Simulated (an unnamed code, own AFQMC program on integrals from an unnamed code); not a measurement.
# AlGaH2 (triplet): quantum Monte Carlo beside coupled cluster at scale of all distances = 1.760, cc-pVDZ

How near does AFQMC come to the top of the ladder for AlGaH2 (triplet)?

The runs use the unnamed code, Gaussian basis, and an in-house AFQMC program on its integrals; all values are calculated; cc-pVDZ, frozen cores.

Plan: PBE (unrestricted); r2SCAN (unrestricted); PBE0 (unrestricted); B3LYP (unrestricted); wB97M-V (unrestricted); B2PLYP (unrestricted); CCSD(T) on UHF; CCSDT(Q) on UHF; Phaseless AFQMC, CISD trial on UHF; Phaseless AFQMC, single-determinant trial on UHF; CCSD(T) on ROHF; CCSDT(Q) on ROHF; Phaseless AFQMC, CISD trial on ROHF; Phaseless AFQMC, single-determinant trial on ROHF.

2 further runs of the same task are left out: 2 that didn't finish.

### 1 What is computed

The geometry derives from a PBE0/def2-TZVP stationary point (not a proven minimum). All distances are scaled together. No spin-orbit coupling is included. The filled d shell of Ga may be among the frozen orbitals whatever the setting's name suggests; the logs give the count.

4 atoms, charge 0, spin multiplicity 3.

Atoms are counted from 1 here; the program's logs count them from 0.

No contacts short enough for the rule that draws bonds.

Geometry (Å):

```xyz
4
charge 0, multiplicity 3
Al    0.00000    0.00000    3.20144
Ga    0.00000    0.00000   -1.17006
H     0.00000    2.47677   -2.38094
H     0.00000   -2.47677   -2.38094
```

### 2 PBE (unrestricted)

File in.yaml:

```yaml
crystal:
  periodic: [false, false, false]
  atoms:
    - {symbol: Al, position_ang: [0.000000, 0.000000, 3.201435]}
    - {symbol: Ga, position_ang: [0.000000, 0.000000, -1.170058]}
    - {symbol: H, position_ang: [0.000000, 2.476767, -2.380938]}
    - {symbol: H, position_ang: [0.000000, -2.476767, -2.380938]}
basis:
  gaussian: {orbitals: cc-pVDZ}
magnetization: {spin_polarized: true, initial_magnetization: 2}
hamiltonian: {xc: {name: PBE}}
output: {orbitals: {seedname: orbitals}}
```

Run with:

```
dft run in.yaml --threads 1 --pin off --events-out ev --progress --plain --max-ram 1382MiB
```

What it wrote:

```text
Functional definition: PBE
  name "PBE"
  cite "Perdew, Burke & Ernzerhof, Phys. Rev. Lett. 77, 3865 (1996) doi:10.1103/PhysRevLett.77.3865"
  parent pbe
  parameter kappa = 0.804
  parameter beta = 0.06672455060314922
  exchange = pbe_x(kappa = kappa, mu = beta*pi^2/3)
  correlation = pbe_c(beta = beta)
590 factors; integrals over basis functions are off by at most 7.0e-4 eV
mean field evaluation 1: about -58986.5618 eV, gradient 1.0e1 eV
mean field evaluation 2: about -58939.3983 eV, gradient 3.2e1 eV
mean field evaluation 4: about -58987.9566 eV, gradient 3.5e0 eV
mean field evaluation 8: about -58988.1928 eV, gradient 1.8e-1 eV
mean field evaluation 16: about -58988.1936 eV, gradient 3.6e-5 eV
mean field evaluation 32: about -58988.0294 eV, gradient 4.5e-3 eV
mean field evaluation 64: about -58987.9927 eV, gradient 3.1e-1 eV
mean field evaluation 96: about -58984.9502 eV, gradient 6.7e0 eV
mean field evaluation 128: about -58987.3866 eV, gradient 5.7e-1 eV
mean field -58988.19360507 eV, -2167.7761313527 hartree, gradient 2.3e-6 eV, S^2 2.067852; 15 other end points of the search recorded, 0 dependent functions left out
reference -58988.19364963 eV, -2167.7761329901 hartree; 24, 22 occupied and 31, 33 virtual orbitals, 590 factors
Total energy: -58988.19364963 eV, -2167.7761329901 hartree
```

Wall time 29 s (1 thread of Arm Neoverse N1, shared host).

From the report: ⟨S²⟩ of the determinant 2.068 (pure triplet: 2.00).

### 3 r2SCAN (unrestricted)

Edit in.yaml of step 2 so:

```diff
@@ -10,3 +10,2 @@
 magnetization: {spin_polarized: true, initial_magnetization: 2}
-hamiltonian: {xc: {name: PBE}}
-output: {orbitals: {seedname: orbitals}}
+hamiltonian: {xc: {name: r2SCAN}}
```

Same command.

What it wrote, shortened:

```text
Functional definition: r2SCAN
  name "r2SCAN"
  cite "Furness, Kaplan, Ning, Perdew & Sun, J. Phys. Chem. Lett. 11, 8208 (2020) doi:10.1021/acs.jpclett.0c02405"
  cite "Furness, Kaplan, Ning, Perdew & Sun, J. Phys. Chem. Lett. 11, 9248 (2020) doi:10.1021/acs.jpclett.0c03077"
  parent r2scan
[...]
590 factors; integrals over basis functions are off by at most 7.0e-4 eV
[...]
mean field -58998.44947944 eV, -2168.1530277841 hartree, gradient 6.1e-6 eV, S^2 2.205248; 17 other end points of the search recorded, 0 dependent functions left out
reference -58998.44949650 eV, -2168.1530284109 hartree; 24, 22 occupied and 31, 33 virtual orbitals, 590 factors
Total energy: -58998.44949650 eV, -2168.1530284109 hartree
```

It took 97 s on 1 thread of Arm Neoverse N1, shared host.

From the report: ⟨S²⟩ of the determinant 2.205 (pure triplet: 2.00).

### 4 PBE0 (unrestricted)

Edit in.yaml of step 3 so:

```diff
@@ -10,2 +10,3 @@
 magnetization: {spin_polarized: true, initial_magnetization: 2}
-hamiltonian: {xc: {name: r2SCAN}}
+hamiltonian: {xc: {name: PBE0}}
+output: {orbitals: {seedname: orbitals}}
```

The command is unchanged.

What it wrote, shortened:

```text
Functional definition: PBE0
  name "PBE0"
  cite "Adamo & Barone, J. Chem. Phys. 110, 6158 (1999) doi:10.1063/1.478522"
  cite "Perdew, Burke & Ernzerhof, Phys. Rev. Lett. 77, 3865 (1996) doi:10.1103/PhysRevLett.77.3865"
  parent pbe
[...]
590 factors; integrals over basis functions are off by at most 7.0e-4 eV
[...]
mean field -58989.62012270 eV, -2167.8285549087 hartree, gradient 1.3e-6 eV, S^2 2.170786; 4 other end points of the search recorded, 0 dependent functions left out
reference -58989.62015630 eV, -2167.8285561433 hartree; 24, 22 occupied and 31, 33 virtual orbitals, 590 factors
Total energy: -58989.62015630 eV, -2167.8285561433 hartree
```

It took 9 s on 1 thread of Arm Neoverse N1, shared host.

From the report: ⟨S²⟩ of the determinant 2.171 (pure triplet: 2.00).

### 5 B3LYP (unrestricted)

Edit in.yaml of step 4 so:

```diff
@@ -10,3 +10,2 @@
 magnetization: {spin_polarized: true, initial_magnetization: 2}
-hamiltonian: {xc: {name: PBE0}}
-output: {orbitals: {seedname: orbitals}}
+hamiltonian: {xc: {name: B3LYP}}
```

Launched as before.

What it wrote, shortened:

```text
Functional definition: B3LYP
  name "B3LYP"
  cite "Stephens, Devlin, Chabalowski & Frisch, J. Phys. Chem. 98, 11623 (1994) doi:10.1021/j100096a001"
  cite "Becke, Phys. Rev. A 38, 3098 (1988) doi:10.1103/PhysRevA.38.3098"
  cite "Lee, Yang & Parr, Phys. Rev. B 37, 785 (1988) doi:10.1103/PhysRevB.37.785"
  cite "Vosko, Wilk & Nusair, Can. J. Phys. 58, 1200 (1980) doi:10.1139/p80-159"
[...]
590 factors; integrals over basis functions are off by at most 7.0e-4 eV
[...]
mean field -59002.11998452 eV, -2168.2879163578 hartree, gradient 4.2e-6 eV, S^2 2.123565; 11 other end points of the search recorded, 0 dependent functions left out
reference -59002.12025871 eV, -2168.2879264341 hartree; 24, 22 occupied and 31, 33 virtual orbitals, 590 factors
Total energy: -59002.12025871 eV, -2168.2879264341 hartree
```

Run time: 23 s. Hardware: 1 thread of Arm Neoverse N1, shared host.

From the report: ⟨S²⟩ of the determinant 2.124 (pure triplet: 2.00).

### 6 wB97M-V (unrestricted)

Edit in.yaml of step 5 so:

```diff
@@ -10,2 +10,3 @@
 magnetization: {spin_polarized: true, initial_magnetization: 2}
-hamiltonian: {xc: {name: B3LYP}}
+hamiltonian: {xc: {name: wB97M-V}}
+output: {orbitals: {seedname: orbitals}}
```

The command is unchanged.

What it wrote, shortened:

```text
Functional definition: wB97M-V
  name "wB97M-V"
  cite "Mardirossian & Head-Gordon, J. Chem. Phys. 144, 214110 (2016) doi:10.1063/1.4952647"
  cite "Becke, J. Chem. Phys. 107, 8554 (1997) doi:10.1063/1.475007"
  cite "Vydrov & Van Voorhis, J. Chem. Phys. 133, 244103 (2010) doi:10.1063/1.3521275"
  # Of w^i u^j: cxij and so on, Table III.
[...]
  gx(w, u) = 1 - cx + cx01*u + cx10*w
  gss(w, u) = css00 + css04*u^4 + css10*w + css20*w^2 + css43*w^4*u^3
  gos(w, u) = cos00 + cos10*w + (cos20 + cos21*u)*w^2 + (cos60 + cos61*u)*w^6
[...]
      + integral(e_c_pw_mod_opposite_spin*gos(b97_w_opposite, b97_u_opposite)) + vv10(b, c)
590 factors; integrals over basis functions are off by at most 7.0e-4 eV
188 factors; integrals over basis functions are off by at most 2.0e-5 eV
[...]
mean field -58995.96339444 eV, -2168.0616658452 hartree, gradient 5.9e-6 eV, S^2 2.198219; 3 other end points of the search recorded, 0 dependent functions left out
reference -58995.96344171 eV, -2168.0616675825 hartree; 24, 22 occupied and 31, 33 virtual orbitals, 590 factors
Total energy: -58995.96344171 eV, -2168.0616675825 hartree
```

Run time: 34 s. Hardware: 1 thread of Arm Neoverse N1, shared host; peak memory 0.25 GiB.

From the report: ⟨S²⟩ of the determinant 2.198 (pure triplet: 2.00).

### 7 B2PLYP (unrestricted)

Edit in.yaml of step 6 so:

```diff
@@ -10,3 +10,3 @@
 magnetization: {spin_polarized: true, initial_magnetization: 2}
-hamiltonian: {xc: {name: wB97M-V}}
-output: {orbitals: {seedname: orbitals}}
+hamiltonian: {xc: {name: B2PLYP}}
+correlation: {electrons: outside_noble_gas}
```

Same command.

What it wrote, shortened:

```text
Functional definition: B2PLYP
  name "B2PLYP"
  cite "Grimme, J. Chem. Phys. 124, 034108 (2006) doi:10.1063/1.2148954"
  cite "Becke, Phys. Rev. A 38, 3098 (1988) doi:10.1103/PhysRevA.38.3098"
  cite "Lee, Yang & Parr, Phys. Rev. B 37, 785 (1988) doi:10.1103/PhysRevB.37.785"
[...]
590 factors; integrals over basis functions are off by at most 7.0e-4 eV
[...]
mean field -58984.27573597 eV, -2167.6321523187 hartree, gradient 9.1e-7 eV, S^2 2.291849; 9 other end points of the search recorded, 0 dependent functions left out
19 core orbitals not correlated: weight in the atoms' cores, before any rotation towards them, 1.000 or more for the frozen orbitals, at most 0.000 for the correlated occupied ones
reference -58984.27591076 eV, -2167.6321587421 hartree; 5, 3 occupied and 31, 33 virtual orbitals, 590 factors
second order -2.87224048 eV of doubles, -0.00000000 eV of singles
Total energy: -58985.05141568 eV, -2167.6606580226 hartree
```

Wall time 17 s (1 thread of Arm Neoverse N1, shared host).

From the report: ⟨S²⟩ of the determinant 2.292 (pure triplet: 2.00).

### 8 CCSD(T) on UHF

Edit in.yaml of step 7 so:

```diff
@@ -10,3 +10,2 @@
 magnetization: {spin_polarized: true, initial_magnetization: 2}
-hamiltonian: {xc: {name: B2PLYP}}
-correlation: {electrons: outside_noble_gas}
+correlation: {method: ccsd_t, electrons: outside_noble_gas, hamiltonian_folder: ham}
```

Same command.

What it wrote, shortened:

```text
Functional definition: HF
  name "HF"
  cite "Fock, Z. Phys. 61, 126 (1930) doi:10.1007/BF01340294"
  parent pbe
[...]
590 factors; integrals over basis functions are off by at most 7.0e-4 eV
[...]
mean field -58942.20936851 eV, -2166.0862418284 hartree, gradient 2.7e-6 eV, S^2 2.559789; 49 other end points of the search recorded, 0 dependent functions left out
determinant -58942.20936851 eV, -2166.0862418284 hartree, with singles and doubles -58945.37637405 eV, -2166.2026271354 hartree
determinant -58942.14662856 eV, -2166.0839361775 hartree, with singles and doubles -58945.29888402 eV, -2166.1997794292 hartree
determinant -58942.11704317 eV, -2166.0828489348 hartree, with singles and doubles -58945.27333645 eV, -2166.1988405733 hartree
determinant -58941.96017034 eV, -2166.0770839645 hartree, with singles and doubles -58945.06213332 eV, -2166.1910790014 hartree
[...]
determinant -58942.11704317 eV, -2166.0828489348 hartree, with singles and doubles -58945.30820861 eV, -2166.2001221014 hartree
determinant -58941.96017034 eV, -2166.0770839645 hartree, with singles and doubles -58945.18394416 eV, -2166.1955554673 hartree
determinant -58941.95279417 eV, -2166.0768128952 hartree, with singles and doubles -58945.15560775 eV, -2166.1945141233 hartree
19 core orbitals not correlated: weight in the atoms' cores, before any rotation towards them, 1.000 or more for the frozen orbitals, at most 0.000 for the correlated occupied ones
reference -58942.20936851 eV, -2166.0862418284 hartree; 5, 3 occupied and 31, 33 virtual orbitals, 590 factors
second order -1.93367654 eV of doubles, -0.00000000 eV of singles
cycle   1  -3.19233672 eV  change    2.1e-6 eV  update   5.0e-6
[...]
cycle   3  -3.19232827 eV  change    4.8e-6 eV  update   3.0e-6
perturbative correction -0.09536130 eV, -0.0035044631 hartree
Total energy: -58945.49705808 eV, -2166.2070621916 hartree
```

Wall time 84 s (1 thread of Arm Neoverse N1, shared host).

From the report: ⟨S²⟩ of the determinant 2.560 (pure triplet: 2.00); correlation -3.2877 eV; T1 0.067; largest double amplitude 0.14. The determinant is far from a pure spin state, so its energy mixes those of several spin states (harmless only where they are near-degenerate, as at dissociation).

This run also writes the integrals to the folder ham.

### 9 CCSDT(Q) on UHF

Edit in.yaml of step 8 so:

```diff
@@ -10,2 +10,2 @@
 magnetization: {spin_polarized: true, initial_magnetization: 2}
-correlation: {method: ccsd_t, electrons: outside_noble_gas, hamiltonian_folder: ham}
+correlation: {method: ccsdt_q, electrons: outside_noble_gas}
```

The command is unchanged.

What it wrote, shortened:

```text
Functional definition: HF
  name "HF"
  cite "Fock, Z. Phys. 61, 126 (1930) doi:10.1007/BF01340294"
  parent pbe
[...]
1035 factors; integrals over basis functions are off by at most 1.6e-7 eV
[...]
mean field -58942.20938144 eV, -2166.0862423034 hartree, gradient 5.4e-6 eV, S^2 2.559789; 48 other end points of the search recorded, 0 dependent functions left out
determinant -58942.20938144 eV, -2166.0862423034 hartree, with singles and doubles -58945.37640727 eV, -2166.2026283562 hartree
determinant -58942.14664203 eV, -2166.0839366725 hartree, with singles and doubles -58945.29892024 eV, -2166.1997807601 hartree
determinant -58942.11705648 eV, -2166.0828494237 hartree, with singles and doubles -58945.27337286 eV, -2166.1988419113 hartree
determinant -58941.96021484 eV, -2166.0770855997 hartree, with singles and doubles -58945.06216657 eV, -2166.1910802232 hartree
[...]
determinant -58942.11705648 eV, -2166.0828494237 hartree, with singles and doubles -58945.30824566 eV, -2166.2001234629 hartree
determinant -58941.96021484 eV, -2166.0770855997 hartree, with singles and doubles -58945.18397393 eV, -2166.1955565613 hartree
determinant -58941.95284376 eV, -2166.0768147177 hartree, with singles and doubles -58945.15564837 eV, -2166.1945156161 hartree
19 core orbitals not correlated: weight in the atoms' cores, before any rotation towards them, 1.000 or more for the frozen orbitals, at most 0.000 for the correlated occupied ones
reference -58942.20938144 eV, -2166.0862423034 hartree; 5, 3 occupied and 31, 33 virtual orbitals, 1035 factors
second order -1.93370280 eV of doubles, -0.00000000 eV of singles
cycle   1  -2.53113704 eV  change   -6.0e-1 eV  update   9.9e-2
[...]
cycle  34  -3.35329241 eV  change   -3.6e-7 eV  update   7.9e-7
perturbative correction -0.00531403 eV, -0.0001952872 hartree
Total energy: -58945.56798788 eV, -2166.2096688137 hartree
```

It took 2.3 min on 1 thread of Arm Neoverse N1, shared host.

From the report: ⟨S²⟩ of the determinant 2.560 (pure triplet: 2.00); correlation -3.3586 eV; T1 0.078; largest double amplitude 0.16. The determinant is far from a pure spin state, so its energy mixes those of several spin states (harmless only where they are near-degenerate, as at dissociation).

### 10 Phaseless AFQMC, CISD trial on UHF

It reads the integrals that the CCSD(T) run on this determinant wrote.

Run with:

```
afqmc ham --method phaseless --trial cisd --walkers 60 --populations 1 --least-time 40 --time-step 0.005 --steps-per-block 50 --equilibration-blocks 40 --max-blocks 300 --target-error 0.00068 --factor-cut 1e-05 --start spin_pure --seed 4072 --release-times 0.24,0.51,0.99,1.62,2.4 --release-step 0.03 --release-every 4 --taylor-order 6
```

What it wrote:

```text
orbitals 36  electrons 5 3  factors 228 of 590
reference energy -2166.08624183 Eh
CCSD correlation -0.11731559 Eh in 19 cycles, weight of the determinant in the CISD state 0.7527
energy of the start -2166.189815 Eh
 block  time / (1/Eh)  mean weight  energy / Eh
     1     0.250  0.9998  -2166.192346
     2     0.500  0.9991  -2166.194420
     3     0.750  1.0007  -2166.195484
     4     1.000  1.0003  -2166.198003
     5     1.250  0.9991  -2166.198604
     6     1.500  1.0003  -2166.199576
     7     1.750  0.9989  -2166.199939
     8     2.000  1.0008  -2166.201526
     9     2.250  0.9997  -2166.201503
    10     2.500  1.0010  -2166.202598
    11     2.750  0.9998  -2166.204435
    16     4.000  1.0005  -2166.202699
    21     5.250  0.9996  -2166.208139
    26     6.500  0.9980  -2166.205107
    31     7.750  0.9996  -2166.209687
    36     9.000  1.0010  -2166.202463
    41    10.250  1.0019  -2166.208981
    46    11.500  1.0000  -2166.208251
    51    12.750  1.0001  -2166.207573
    56    14.000  0.9998  -2166.206497
    61    15.250  0.9985  -2166.210691
    66    16.500  1.0003  -2166.206345
    71    17.750  1.0009  -2166.207090
    76    19.000  0.9987  -2166.204094
    81    20.250  1.0001  -2166.206734
    86    21.500  0.9998  -2166.206680
    91    22.750  0.9991  -2166.209533
    96    24.000  1.0014  -2166.210836
   101    25.250  1.0011  -2166.208357
   106    26.500  1.0013  -2166.206032
   111    27.750  0.9989  -2166.206193
   116    29.000  0.9998  -2166.208760
   121    30.250  1.0007  -2166.207727
   126    31.500  1.0001  -2166.207728
   131    32.750  0.9992  -2166.206990
   136    34.000  0.9990  -2166.206296
   141    35.250  1.0000  -2166.207583
   146    36.500  0.9968  -2166.217766
   151    37.750  1.0009  -2166.207408
   156    39.000  1.0002  -2166.206814
   161    40.250  1.0015  -2166.205254
   166    41.500  1.0001  -2166.205995
   171    42.750  0.9980  -2166.201603
   176    44.000  1.0006  -2166.208136
   181    45.250  1.0013  -2166.208160
   186    46.500  1.0002  -2166.209288
   191    47.750  0.9994  -2166.205992
   196    49.000  1.0003  -2166.206481
blocks merged  error / Eh  count
     1  0.000222  160
     2  0.000265  80
     4  0.000346  40
     8  0.000399  20
    16  0.000432  10
released: time / (1/Eh)  energy / Eh  error  mean overlap
  0.24  -2166.207048  0.000331  1.0059
  0.51  -2166.207290  0.000333  1.0145
  0.99  -2166.207720  0.000391  1.0263
  1.62  -2166.208622  0.000444  1.0342
  2.40  -2166.208501  0.000579  1.0491
energy -2166.207357 +/- 0.000399 Eh
```

Energy -58945.5051 ± 0.0108 eV. Caveats: constraint bias not in the error.

### 11 Phaseless AFQMC, single-determinant trial on UHF

It reads the integrals that the CCSD(T) run on this determinant wrote.

Run with:

```
afqmc ham --method phaseless --trial hf --walkers 120 --populations 1 --least-time 40 --time-step 0.005 --steps-per-block 20 --equilibration-blocks 160 --max-blocks 600 --target-error 0.00204 --factor-cut 1e-05 --start spin_pure --seed 8653 --taylor-order 6
```

What it wrote:

```text
orbitals 36  electrons 5 3  factors 228 of 590
reference energy -2166.08624183 Eh
CCSD correlation -0.11731559 Eh in 19 cycles, weight of the determinant in the CISD state 0.7527
energy of the start -2166.092397 Eh
 block  time / (1/Eh)  mean weight  energy / Eh
     1     0.100  1.0000  -2166.103210
     2     0.200  1.0002  -2166.113483
     3     0.300  1.0007  -2166.121960
     4     0.400  1.0003  -2166.130444
     5     0.500  0.9996  -2166.137197
     6     0.600  1.0004  -2166.140024
     7     0.700  1.0006  -2166.146675
     8     0.800  1.0006  -2166.155385
     9     0.900  0.9999  -2166.157011
    10     1.000  1.0016  -2166.159522
    15     1.500  1.0002  -2166.173506
    29     2.900  0.9993  -2166.186873
    43     4.300  0.9997  -2166.196214
    57     5.700  0.9993  -2166.194707
    71     7.100  0.9995  -2166.218356
    85     8.500  0.9994  -2166.198633
    99     9.900  0.9992  -2166.187474
   113    11.300  1.0005  -2166.196964
   127    12.700  1.0000  -2166.198054
   141    14.100  1.0009  -2166.210660
   155    15.500  1.0005  -2166.207914
   169    16.900  0.9995  -2166.199586
   183    18.300  1.0018  -2166.208833
   197    19.700  0.9999  -2166.211481
   211    21.100  0.9997  -2166.208667
   225    22.500  1.0009  -2166.218845
   239    23.900  0.9995  -2166.226410
   253    25.300  1.0010  -2166.197012
   267    26.700  0.9994  -2166.207166
   281    28.100  1.0005  -2166.200653
   295    29.500  0.9990  -2166.194118
   309    30.900  1.0004  -2166.196798
   323    32.300  1.0005  -2166.203511
   337    33.700  0.9985  -2166.224565
   351    35.100  0.9989  -2166.193677
   365    36.500  1.0004  -2166.206649
   379    37.900  0.9992  -2166.198166
   393    39.300  1.0014  -2166.198612
   407    40.700  1.0002  -2166.205740
   421    42.100  1.0017  -2166.196740
   435    43.500  1.0005  -2166.204191
   449    44.900  1.0007  -2166.194433
   463    46.300  0.9999  -2166.207555
   477    47.700  1.0003  -2166.204352
   491    49.100  1.0018  -2166.207549
   505    50.500  0.9995  -2166.190787
   519    51.900  0.9991  -2166.212014
   533    53.300  1.0032  -2166.207485
   547    54.700  0.9996  -2166.204721
blocks merged  error / Eh  count
     1  0.000422  400
     2  0.000574  200
     4  0.000766  100
     8  0.001010  50
    16  0.001298  25
    32  0.001553  12
energy -2166.204017 +/- 0.001298 Eh
```

Energy -58945.4142 ± 0.0353 eV. The run doesn't count as converged. Caveats: constraint bias not in the error; error not settled.

(Continued in part 2 of 2.)
